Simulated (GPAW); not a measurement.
HfB:

```xyz
2
Lattice="0.0000 2.3100 2.3100 2.3100 0.0000 2.3100 2.3100 2.3100 0.0000" Properties=species:S:1:pos:R:3 pbc="T T T"
Hf    2.3100    2.3100    2.3100
B     0.0000    0.0000    0.0000
```

```yaml
Program: GPAW 26.7.0
Task: relaxation of cell and atoms
Functional: PBEsol
Dispersion: D3(BJ)
Potentials_or_basis: PAW data sets generated in the run's folder for this functional
Cutoff: 800 eV
Basis: pw
k_mesh: 10 × 10 × 10
Occupations: fermi-dirac, width 0.05 eV
Spin: no spin polarisation
```

At the start: pressure 20.3 GPa; volume 12.33 Å³/atom.

Question: Where does the relaxation end?

Answer: Over 4 steps the energy falls by 68.3 meV/atom and the volume is 13.49 Å³/atom (+9.4 %); space group Fm-3m (No. 225, to 0.05 Å).

Step by step:
```tsv
step	energy change (eV)	largest force (eV/Å)	pressure (GPa)	volume (Å³)
1	0.0000	0.0000	20.27	24.65
2	-0.0836	0.0000	11.95	25.49
3	-0.1363	0.0000	0.85	26.86
4	-0.1366	0.0000	0.04	26.97
```

Final structure:
```xyz
2
Lattice="0.0000 2.3802 2.3802 2.3802 0.0000 2.3802 2.3802 2.3802 0.0000" Properties=species:S:1:pos:R:3 pbc="T T T"
Hf    2.3802    2.3802    2.3802
B     0.0000    0.0000    0.0000
```

Caveat: the real-space grid changes only in steps as the cell moves; pairwise dispersion overbinds metals, which lowers pressure and volume.

Run time: the PBEsol+D3(BJ) cell relaxation behind this (2 atoms in its input) took 70 s (wall time) on one thread of Arm Neoverse V2. The host was shared, so the time is rough.
